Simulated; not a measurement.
# Ti2Ga: one candidate of a structure search, part 2 of 2

Aim: relax a trial structure of Ti2Ga and see where it ends, then test the end with a random kick.

DFT PBE, scalar-relativistic, plane waves, PAW.

## 7. Kicked and relaxed without symmetry

Atoms are moved at random (σ = 0.1 Å a coordinate) and the cell is strained at random (σ = 1.5 % a component).

File input.yaml:

```yaml
crystal:
  lattice:
    - [-4.6650535986, 0.0355743743, 0.0186502806]
    - [0.0225156137, -0.0467062398, -5.5654224185]
    - [0.0616166237, -8.1670340085, -0.0670096135]
  atoms:
    - { symbol: Ti, position: [1.0385413395, 0.2459698716, 0.6625494007] }
    - { symbol: Ti, position: [0.5208838042, 0.2521478848, 0.1691187786] }
    - { symbol: Ti, position: [0.4969925011, 0.7356848547, 0.8260936106] }
    - { symbol: Ti, position: [0.9934588438, 0.7399288669, 0.3402971029] }
    - { symbol: Ti, position: [0.0047333528, 1.0271628517, 1.0153309439] }
    - { symbol: Ti, position: [0.4761202424, 0.9892063056, 0.5049855186] }
    - { symbol: Ti, position: [0.485215961, 0.4984092354, 0.4953902279] }
    - { symbol: Ti, position: [1.0157358278, 0.4891779588, -0.0014411112] }
    - { symbol: Ga, position: [0.938035043, 0.7437251029, 0.6588197658] }
    - { symbol: Ga, position: [0.5112088627, 0.7836369648, 0.1513867201] }
    - { symbol: Ga, position: [0.5239982207, 0.2510073373, 0.8404354926] }
    - { symbol: Ga, position: [0.9950760009, 0.2439427655, 0.3370335495] }
basis:
  ecutwfc: 420
kpoints:
  mp_grid: { grid: [6, 4, 4] }
hamiltonian:
  xc: pbe
scf:
  occupations: { method: gaussian, width: 0.2 }
  lower_state_search: "off"
output:
  forces: true
  stress: true
  eigenvalues: true
relax:
  adjacent_minimum: "off"
  f_tol: 0.025
  max_steps: 60
  cell: { stress_tol: 0.25 }
```

Started as:

```
dft run input.yaml --threads 1 --pin off --max-ram 2560MiB --backend cpu --events-out ev --progress --plain --runs-dir out
```

Output:

```text
Warning: RAYON_NUM_THREADS=1 ignored (pool sized by the plan → 1); use --threads N
Engine: dft, x86_64-unknown-linux-gnu
Pseudopotentials: kind: paw
Pseudopotential: Ti, paw, valence charge 12, recommended cutoff 420 eV (normal), Ti.paw
Pseudopotential: Ga, paw, valence charge 13, recommended cutoff 420 eV (normal), Ga.paw
Functional definition: PBE
  parameter kappa = 0.804
  parameter beta = 0.06672455060314922
  exchange = pbe_x(kappa = kappa, mu = beta*pi^2/3)
  correlation = pbe_c(beta = beta)
Crystal: 12 atoms, lattice volume = 212.011 Å³
Basis set: ecut = 420 eV, 4145 PW (Γ), exchange–correlation on 64×80×120 points (8 copies of the dense FFT grid, shifted against one another)
Bands: 89, of which v1, the nominal top of the filled ones, is band 74 counted from 1 (73 counted from 0)
Symmetry: 1 space group operations
Space group: P1 (ITA 1), of the structure as read, at distance tolerance 6.0e-5 Å
k-points: 52 of 96 (time reversal used)
Non-local potential: Ti, projectors of the file, l = 0: 3, l = 1: 2, l = 2: 3, l = 3: 1
Non-local potential: Ga, projectors of the file, l = 0: 2, l = 1: 2, l = 2: 3, l = 3: 1
PAW form: soft (Blöchl's): semilocal exchange-correlation on the pseudo side does not see the compensation charge
PAW one-centre angular grid: Ti, 590 points (default); XC on 64 Gauss nodes
PAW one-centre angular grid: Ga, 590 points (default); XC on 64 Gauss nodes
Initial density: superposition of atomic densities (neutral atoms: chi_scale 0, normalization atom), corrected by the library's trained network
Initial wavefunctions: pseudopotential atomic-orbital guess
Functional: x = pbe(κ = 0.804, μ = 0.2195149727645171), c = pbe(β = 0.06672455060314922)
SCF iter   1: F=—  HF=-35133.151733 eV  |F-HF|=—  |Δ(HF+E_count)|=         —  Δρ=6.87e-3  dr2=1.69e-1  ethr=1.77e-3  ⟨swp⟩=5.8  Hψ=17555  notcnv=0
preconditioner: auto → Kerker (q_TF=auto, 2.570 Å⁻¹)  [metal: Δε(μ)=0.009 eV  Ē_g=9.091 eV  σ=0.200 eV  W_gap=0.03  n_scr=54 (ndim 8)  ℏωp=23.4 eV  f_vac=0.000  D(μ)=14.85/eV (n_scr^D=162)]
SCF iter   2: F=—  HF=-35133.143796 eV  |F-HF|=—  |Δ(HF+E_count)|=   7.94e-3  Δρ=2.99e-3  dr2=2.82e-2  ethr=1.14e-4  ⟨swp⟩=1.0  Hψ=5356  notcnv=0
SCF iter   3: F=—  HF=-35133.143002 eV  |F-HF|=—  |Δ(HF+E_count)|=   7.95e-4  Δρ=7.53e-4  dr2=1.09e-3  ethr=1.91e-5  ⟨swp⟩=2.0  Hψ=5165  notcnv=0
SCF iter   4: F=—  HF=-35133.142992 eV  |F-HF|=—  |Δ(HF+E_count)|=   9.64e-6  Δρ=3.68e-4  dr2=2.85e-4  ethr=7.34e-7  ⟨swp⟩=2.0  Hψ=6681  notcnv=0
SCF iter   5: F=—  HF=-35133.142908 eV  |F-HF|=—  |Δ(HF+E_count)|=   8.36e-5  Δρ=1.16e-4  dr2=3.46e-5  ethr=1.93e-7  ⟨swp⟩=2.0  Hψ=6609  notcnv=0
SCF iter   6: F=—  HF=-35133.142896 eV  |F-HF|=—  |Δ(HF+E_count)|=   1.20e-5  Δρ=4.40e-5  dr2=4.17e-6  ethr=2.34e-8  ⟨swp⟩=2.0  Hψ=6706  notcnv=0
SCF iter   7: F=—  HF=-35133.142896 eV  |F-HF|=—  |Δ(HF+E_count)|=   1.60e-7  Δρ=1.30e-5  dr2=3.55e-7  ethr=2.82e-9  ⟨swp⟩=2.1  Hψ=6474  notcnv=0
SCF iter   8: F=-35133.142896 eV  HF=-35133.142896 eV  |F-HF|=1.02e-8  |Δ(HF+E_count)|=   1.55e-9  Δρ=3.10e-6  dr2=1.84e-8  ethr=6.76e-11  ⟨swp⟩=10.3  Hψ=17741  notcnv=0
SCF 1 converged in 8 iterations: F = -35133.142896 eV  dr2 = 1.84e-8
relax step   1: F+E_penalty+E_count = -35133.14289615 eV  Δ(F+E_penalty+E_count) = +0.000e0 eV  max|allowed force component| = 1.746e0 eV/Å  Δτ_max = 0.0000 Å  P = -7.056 GPa  Ω = 212.011 Å³  (8 SCF iters, dr2 threshold 1.00e-7 eV, accepted)
Crystal: 12 atoms, lattice volume = 189.618 Å³
Basis set: ecut = 420 eV, 3705 PW (Γ), exchange–correlation on 64×80×120 points (8 copies of the dense FFT grid, shifted against one another)
Initial density: handed on by an earlier stage of this run
Initial wavefunctions: those handed on with the density
iter 1 solved again at ethr=9.52e-4 eV; its pass at ethr=3.10e-3 eV (dr2=1.41e0 eV) is discarded
SCF iter   1: F=—  HF=-35134.421589 eV  |F-HF|=—  |Δ(HF+E_count)|=         —  Δρ=1.73e-2  dr2=1.43e0  ethr=9.52e-4  ⟨swp⟩=1.0  Hψ=23158  notcnv=0
preconditioner: auto → Kerker (q_TF=auto, 2.618 Å⁻¹)  [metal: Δε(μ)=0.006 eV  Ē_g=9.185 eV  σ=0.200 eV  W_gap=0.02  n_scr=52 (ndim 8)  ℏωp=24.7 eV  f_vac=0.000  D(μ)=13.75/eV (n_scr^D=146)]
SCF iter   2: F=—  HF=-35134.305529 eV  |F-HF|=—  |Δ(HF+E_count)|=   1.16e-1  Δρ=9.03e-3  dr2=3.94e-1  ethr=9.52e-4  ⟨swp⟩=1.0  Hψ=4628  notcnv=0
SCF iter   3: F=—  HF=-35134.255305 eV  |F-HF|=—  |Δ(HF+E_count)|=   5.02e-2  Δρ=3.00e-3  dr2=2.19e-2  ethr=2.66e-4  ⟨swp⟩=2.0  Hψ=6453  notcnv=0
SCF iter   4: F=—  HF=-35134.243227 eV  |F-HF|=—  |Δ(HF+E_count)|=   1.21e-2  Δρ=1.38e-3  dr2=5.34e-3  ethr=1.48e-5  ⟨swp⟩=2.0  Hψ=6593  notcnv=0
SCF iter   5: F=—  HF=-35134.241965 eV  |F-HF|=—  |Δ(HF+E_count)|=   1.26e-3  Δρ=4.19e-4  dr2=5.23e-4  ethr=3.61e-6  ⟨swp⟩=2.0  Hψ=6818  notcnv=0
SCF iter   6: F=—  HF=-35134.241844 eV  |F-HF|=—  |Δ(HF+E_count)|=   1.22e-4  Δρ=1.35e-4  dr2=4.55e-5  ethr=3.53e-7  ⟨swp⟩=2.0  Hψ=6863  notcnv=0
SCF iter   7: F=—  HF=-35134.241830 eV  |F-HF|=—  |Δ(HF+E_count)|=   1.41e-5  Δρ=6.50e-5  dr2=7.81e-6  ethr=3.07e-8  ⟨swp⟩=2.0  Hψ=6826  notcnv=0
SCF iter   8: F=-35134.241826 eV  HF=-35134.241826 eV  |F-HF|=4.46e-7  |Δ(HF+E_count)|=   3.45e-6  Δρ=2.24e-5  dr2=1.13e-6  ethr=8.11e-10  ⟨swp⟩=8.0  Hψ=24105  notcnv=0
SCF 2 converged in 8 iterations: F = -35134.241826 eV  dr2 = 1.13e-6
relax step   2: F+E_penalty+E_count = -35134.24182563 eV  Δ(F+E_penalty+E_count) = -1.099e0 eV  max|allowed force component| = 3.893e-1 eV/Å  Δτ_max = 0.1947 Å  P = +3.483 GPa  Ω = 189.618 Å³  energy of the carried Pulay correction = +3.908e-3 eV  (8 SCF iters, dr2 threshold 1.20e-6 eV, accepted)
Crystal: 12 atoms, lattice volume = 194.720 Å³
Basis set: ecut = 420 eV, 3799 PW (Γ), exchange–correlation on 64×80×120 points (8 copies of the dense FFT grid, shifted against one another)
iter 1 solved again at ethr=3.87e-4 eV; its pass at ethr=3.10e-3 eV (dr2=5.72e-1 eV) is discarded
SCF iter   1: F=—  HF=-35134.504629 eV  |F-HF|=—  |Δ(HF+E_count)|=         —  Δρ=1.14e-2  dr2=5.74e-1  ethr=3.87e-4  ⟨swp⟩=1.0  Hψ=23865  notcnv=0
preconditioner: auto → Kerker (q_TF=auto, 2.606 Å⁻¹)  [metal: Δε(μ)=0.001 eV  Ē_g=9.279 eV  σ=0.200 eV  W_gap=0.00  n_scr=52 (ndim 8)  ℏωp=24.4 eV  f_vac=0.000  D(μ)=14.04/eV (n_scr^D=154)]
SCF iter   2: F=—  HF=-35134.447083 eV  |F-HF|=—  |Δ(HF+E_count)|=   5.75e-2  Δρ=6.03e-3  dr2=1.75e-1  ethr=3.87e-4  ⟨swp⟩=1.0  Hψ=4628  notcnv=0
SCF iter   3: F=—  HF=-35134.416277 eV  |F-HF|=—  |Δ(HF+E_count)|=   3.08e-2  Δρ=1.26e-3  dr2=4.89e-3  ethr=1.18e-4  ⟨swp⟩=2.0  Hψ=5768  notcnv=0
SCF iter   4: F=—  HF=-35134.415114 eV  |F-HF|=—  |Δ(HF+E_count)|=   1.16e-3  Δρ=8.91e-4  dr2=1.24e-3  ethr=3.30e-6  ⟨swp⟩=2.0  Hψ=6846  notcnv=0
SCF iter   5: F=—  HF=-35134.414093 eV  |F-HF|=—  |Δ(HF+E_count)|=   1.02e-3  Δρ=2.58e-4  dr2=1.48e-4  ethr=8.37e-7  ⟨swp⟩=2.0  Hψ=6538  notcnv=0
SCF iter   6: F=—  HF=-35134.413749 eV  |F-HF|=—  |Δ(HF+E_count)|=   3.44e-4  Δρ=6.09e-5  dr2=8.96e-6  ethr=1.00e-7  ⟨swp⟩=2.0  Hψ=6852  notcnv=0
SCF iter   7: F=-35134.413747 eV  HF=-35134.413747 eV  |F-HF|=3.61e-7  |Δ(HF+E_count)|=   1.54e-6  Δρ=1.66e-5  dr2=6.10e-7  ethr=8.11e-10  ⟨swp⟩=11.2  Hψ=24009  notcnv=0
SCF 3 converged in 7 iterations: F = -35134.413747 eV  dr2 = 6.10e-7
relax step   3: F+E_penalty+E_count = -35134.41374676 eV  Δ(F+E_penalty+E_count) = -1.719e-1 eV  max|allowed force component| = 5.656e-2 eV/Å  Δτ_max = 0.1017 Å  P = -0.083 GPa  Ω = 194.720 Å³  energy of the carried Pulay correction = +2.979e-3 eV  (7 SCF iters, dr2 threshold 1.20e-6 eV, accepted)
Crystal: 12 atoms, lattice volume = 194.599 Å³
iter 1 solved again at ethr=9.08e-7 eV; its pass at ethr=3.10e-3 eV (dr2=1.34e-3 eV) is discarded
SCF iter   1: F=—  HF=-35134.415672 eV  |F-HF|=—  |Δ(HF+E_count)|=         —  Δρ=7.91e-4  dr2=1.38e-3  ethr=9.08e-7  ⟨swp⟩=3.8  Hψ=22930  notcnv=0
preconditioner: auto → Kerker (q_TF=auto, 2.607 Å⁻¹)  [metal: Δε(μ)=0.025 eV  Ē_g=9.243 eV  σ=0.200 eV  W_gap=0.07  n_scr=52 (ndim 8)  ℏωp=24.4 eV  f_vac=0.000  D(μ)=14.20/eV (n_scr^D=154)]
SCF iter   2: F=—  HF=-35134.415554 eV  |F-HF|=—  |Δ(HF+E_count)|=   1.18e-4  Δρ=4.27e-4  dr2=4.09e-4  ethr=9.08e-7  ⟨swp⟩=1.0  Hψ=4628  notcnv=0
SCF iter   3: F=—  HF=-35134.415492 eV  |F-HF|=—  |Δ(HF+E_count)|=   6.17e-5  Δρ=6.53e-5  dr2=1.27e-5  ethr=2.76e-7  ⟨swp⟩=2.0  Hψ=5752  notcnv=0
SCF iter   4: F=—  HF=-35134.415183 eV  |F-HF|=—  |Δ(HF+E_count)|=   3.09e-4  Δρ=3.32e-5  dr2=1.45e-6  ethr=8.60e-9  ⟨swp⟩=2.0  Hψ=6867  notcnv=0
Step cancelled. What follows is not a result of the run: it is the report of the last solve that finished, which converged after 7 SCF iterations.
Free energy (F): -35134.413747 eV
Harris-Foulkes:  -35134.413747 eV  (|F-HF|=3.61e-7)
Internal energy: -35134.129052 eV  (E = F + TS)
E sigma→0 (E₀):  -35134.271399 eV
Entropy (-TS):   -0.284695 eV (-23.725 meV/atom)
Fermi energy:    13.246981 eV
--- Per-component energies (eV) ---
  E_band       = -1189.357342
  E_kinetic    = 2650.026736
  E_local      = -12959.256880  (includes V_loc(G=0)·N_el)
  E_nonlocal   = 1755.718098
  E_hartree    = 5787.622325
  E_xc         = -1063.374670
  E_vxc        = -1217.189993  (∫ρ·V_xc dr)
  E_paw        = -16325.971454  (= ΣΔE_a)
  E_vpaw       = -2993.926663  (= ΣTr[D̂ρ^β])
  E_aug_tail   = 0.000269  (compensation charges beyond the density's cutoff)
  E_ewald      = -14978.893475
  E_smearing   = -0.284695  (= −TS)
  E_closure    = 0.000000  (closes the sum)
  Σ components = -35134.413747   (vs F -35134.413747, Δ=0.00e0)
--- Forces (eV/Å), atoms counted from 1 ---
  atom   1  Ti    -0.01027606    -0.02264344    -0.03107600
  atom   2  Ti    -0.00735693    -0.00504712    -0.02582503
  atom   3  Ti    -0.00920227     0.01043194    -0.05600677
  atom   4  Ti     0.01327984    -0.00569108    -0.01736516
  atom   5  Ti    -0.00290761    -0.00881879     0.02731588
  atom   6  Ti    -0.00044422     0.03136976     0.04535229
  atom   7  Ti     0.00104014    -0.03517067     0.05656511
  atom   8  Ti     0.01368421    -0.00253981     0.01942368
  atom   9  Ga     0.00287334    -0.01478272    -0.00778638
  atom  10  Ga     0.00188246     0.02891789    -0.00287006
  atom  11  Ga     0.01067107     0.02392876    -0.00952281
  atom  12  Ga    -0.01324492     0.00006927     0.00180180
  max |Σ_I F_I| component: 2.40e-5 eV/Å
--- Stress (GPa, compression-positive) ---
       -0.108120       0.030842       0.027921
        0.030842      -0.247958      -0.019093
        0.027922      -0.019093       0.020809
  P = ⅓ Tr σ = -0.1118 GPa (-1.118 kbar)
--- Band table (eV; the first three rows and the last of 52) ---
  k-point 0: bands = ["-43.3953", "-43.3738", "-43.3720", "-43.3691", "-43.2720", "-43.2532", "-43.1928", "-43.1927", "-19.8991", "-19.8196", "-19.7897", "-19.7806", "-19.7452", "-19.7426", "-19.7292", "-19.7034", "-19.6970", "-19.6442", "-19.6431", "-19.6428", "-19.6303", "-19.6270", "-19.4806", "-19.4802", "-19.4793", "-19.4789", "-19.4365", "-19.4343", "-19.4168", "-19.4070", "-19.2078", "-19.2016", "-0.8291", "-0.8283", "-0.8257", "-0.8204", "-0.8059", "-0.8032", "-0.8031", "-0.8022", "-0.7960", "-0.7888", "-0.7878", "-0.7834", "-0.7829", "-0.7815", "-0.7786", "-0.7779", "-0.7590", "-0.7492", "-0.7484", "-0.7458", "4.5277", "6.3337", "6.8218", "7.6979", "9.2998", "10.1453", "10.7536", "10.7566", "11.2757", "11.7744", "11.8092", "12.0324", "12.0533", "12.1215", "12.1390", "12.1665", "12.1753", "12.4064", "12.4103", "12.6862", "12.6902", "12.9487", "13.1527", "13.3362", "13.9300", "14.1294", "14.2107", "14.2542", "14.6796", "14.6872", "14.9131", "14.9868", "15.3348", "15.5895", "15.6496", "15.6872", "15.7258"]
  k-point 1: bands = ["-43.3927", "-43.3783", "-43.3709", "-43.3690", "-43.2688", "-43.2556", "-43.1928", "-43.1927", "-19.8901", "-19.8350", "-19.7841", "-19.7744", "-19.7529", "-19.7385", "-19.7376", "-19.7024", "-19.6976", "-19.6808", "-19.6395", "-19.6286", "-19.6247", "-19.6011", "-19.4804", "-19.4799", "-19.4794", "-19.4685", "-19.4461", "-19.4302", "-19.4247", "-19.4108", "-19.2069", "-19.2025", "-0.8292", "-0.8272", "-0.8261", "-0.8210", "-0.8058", "-0.8023", "-0.8009", "-0.8005", "-0.7954", "-0.7883", "-0.7868", "-0.7841", "-0.7839", "-0.7812", "-0.7809", "-0.7780", "-0.7591", "-0.7512", "-0.7490", "-0.7459", "4.6851", "5.7946", "7.1815", "7.6405", "9.6626", "10.2487", "10.8567", "10.8686", "10.9691", "11.4444", "11.4705", "11.6413", "12.0210", "12.2300", "12.3390", "12.3570", "12.3707", "12.4745", "12.4827", "12.6255", "12.6949", "12.8476", "12.9724", "13.2175", "14.1128", "14.2696", "14.2885", "14.4597", "14.6062", "14.6527", "14.8922", "15.0560", "15.4714", "15.5150", "15.5175", "15.5685", "15.6364"]
  k-point 2: bands = ["-43.3868", "-43.3853", "-43.3706", "-43.3690", "-43.2620", "-43.2618", "-43.1928", "-43.1927", "-19.8657", "-19.8655", "-19.7699", "-19.7693", "-19.7584", "-19.7573", "-19.7165", "-19.7162", "-19.7006", "-19.6990", "-19.6335", "-19.6327", "-19.5984", "-19.5977", "-19.4800", "-19.4798", "-19.4680", "-19.4675", "-19.4454", "-19.4452", "-19.4204", "-19.4203", "-19.2048", "-19.2047", "-0.8293", "-0.8269", "-0.8250", "-0.8225", "-0.8058", "-0.8024", "-0.7968", "-0.7964", "-0.7939", "-0.7911", "-0.7876", "-0.7849", "-0.7848", "-0.7819", "-0.7809", "-0.7781", "-0.7570", "-0.7564", "-0.7488", "-0.7461", "5.1326", "5.1377", "7.4759", "7.4770", "10.4900", "10.4917", "10.5426", "10.5458", "11.1848", "11.1863", "11.1896", "11.1966", "12.2451", "12.2477", "12.3393", "12.3438", "12.3501", "12.3546", "12.6867", "12.6874", "12.7242", "12.7279", "12.9566", "12.9625", "14.3961", "14.4033", "14.5276", "14.5335", "14.5948", "14.5968", "15.0006", "15.0081", "15.2894", "15.2939", "15.5428", "15.5459", "15.7381"]
  k-point 51: bands = ["-43.3734", "-43.3731", "-43.3718", "-43.3708", "-43.2347", "-43.2337", "-43.2323", "-43.2314", "-19.7689", "-19.7687", "-19.7675", "-19.7672", "-19.7205", "-19.7203", "-19.7194", "-19.7193", "-19.6949", "-19.6945", "-19.6943", "-19.6942", "-19.4863", "-19.4855", "-19.4832", "-19.4827", "-19.4431", "-19.4424", "-19.4399", "-19.4398", "-19.4332", "-19.4323", "-19.4316", "-19.4309", "-0.8086", "-0.8082", "-0.8060", "-0.8057", "-0.7998", "-0.7994", "-0.7983", "-0.7979", "-0.7909", "-0.7908", "-0.7899", "-0.7898", "-0.7730", "-0.7728", "-0.7715", "-0.7712", "-0.7676", "-0.7675", "-0.7670", "-0.7669", "7.0024", "7.0041", "7.0076", "7.0085", "9.2836", "9.2846", "9.2867", "9.2873", "11.7707", "11.7745", "11.7758", "11.7764", "11.9187", "11.9213", "11.9259", "11.9294", "13.0419", "13.0425", "13.0474", "13.0504", "13.1499", "13.1512", "13.1578", "13.1587", "13.9549", "13.9553", "13.9637", "13.9647", "14.4863", "14.4905", "14.4953", "14.4987", "15.1492", "15.1534", "15.1586", "15.1603", "15.1851"]
End of that report.
Error: SIGTERM received: cancelled by the caller after 4 completed SCF iterations
```

Run time: 6.3 min. Hardware: 1 thread of Intel Xeon Platinum 8259CL at 2.50GHz (Skylake/Cascade Lake), shared host.

The run hit its time limit, so its numbers aren't used.

## 8. Results

This closing draws on all 2 parts.

```
                              quantity                                                                       value
symmetry at the end (tolerance 0.05 Å)                                              space group P6_3/mmc (No. 194)
                     conventional cell  a = 4.530 Å, b = 4.530 Å, c = 5.469 Å, α = 90.00°, β = 90.00°, γ = 120.00°
                                volume                                                               16.20 Å³/atom
              energy over the elements                                                               -0.40 eV/atom
                       gap on the mesh                                                                none (metal)
```

The space group P6_3/mmc (No. 194) is kept, at nearly the size of the first guess. A negative formation energy is needed for stability but isn't enough; other structures and compounds were not set against it here. No finished test with a distortion of lower symmetry is shown, so the end may be a saddle point. Other magnetic orders were not searched.
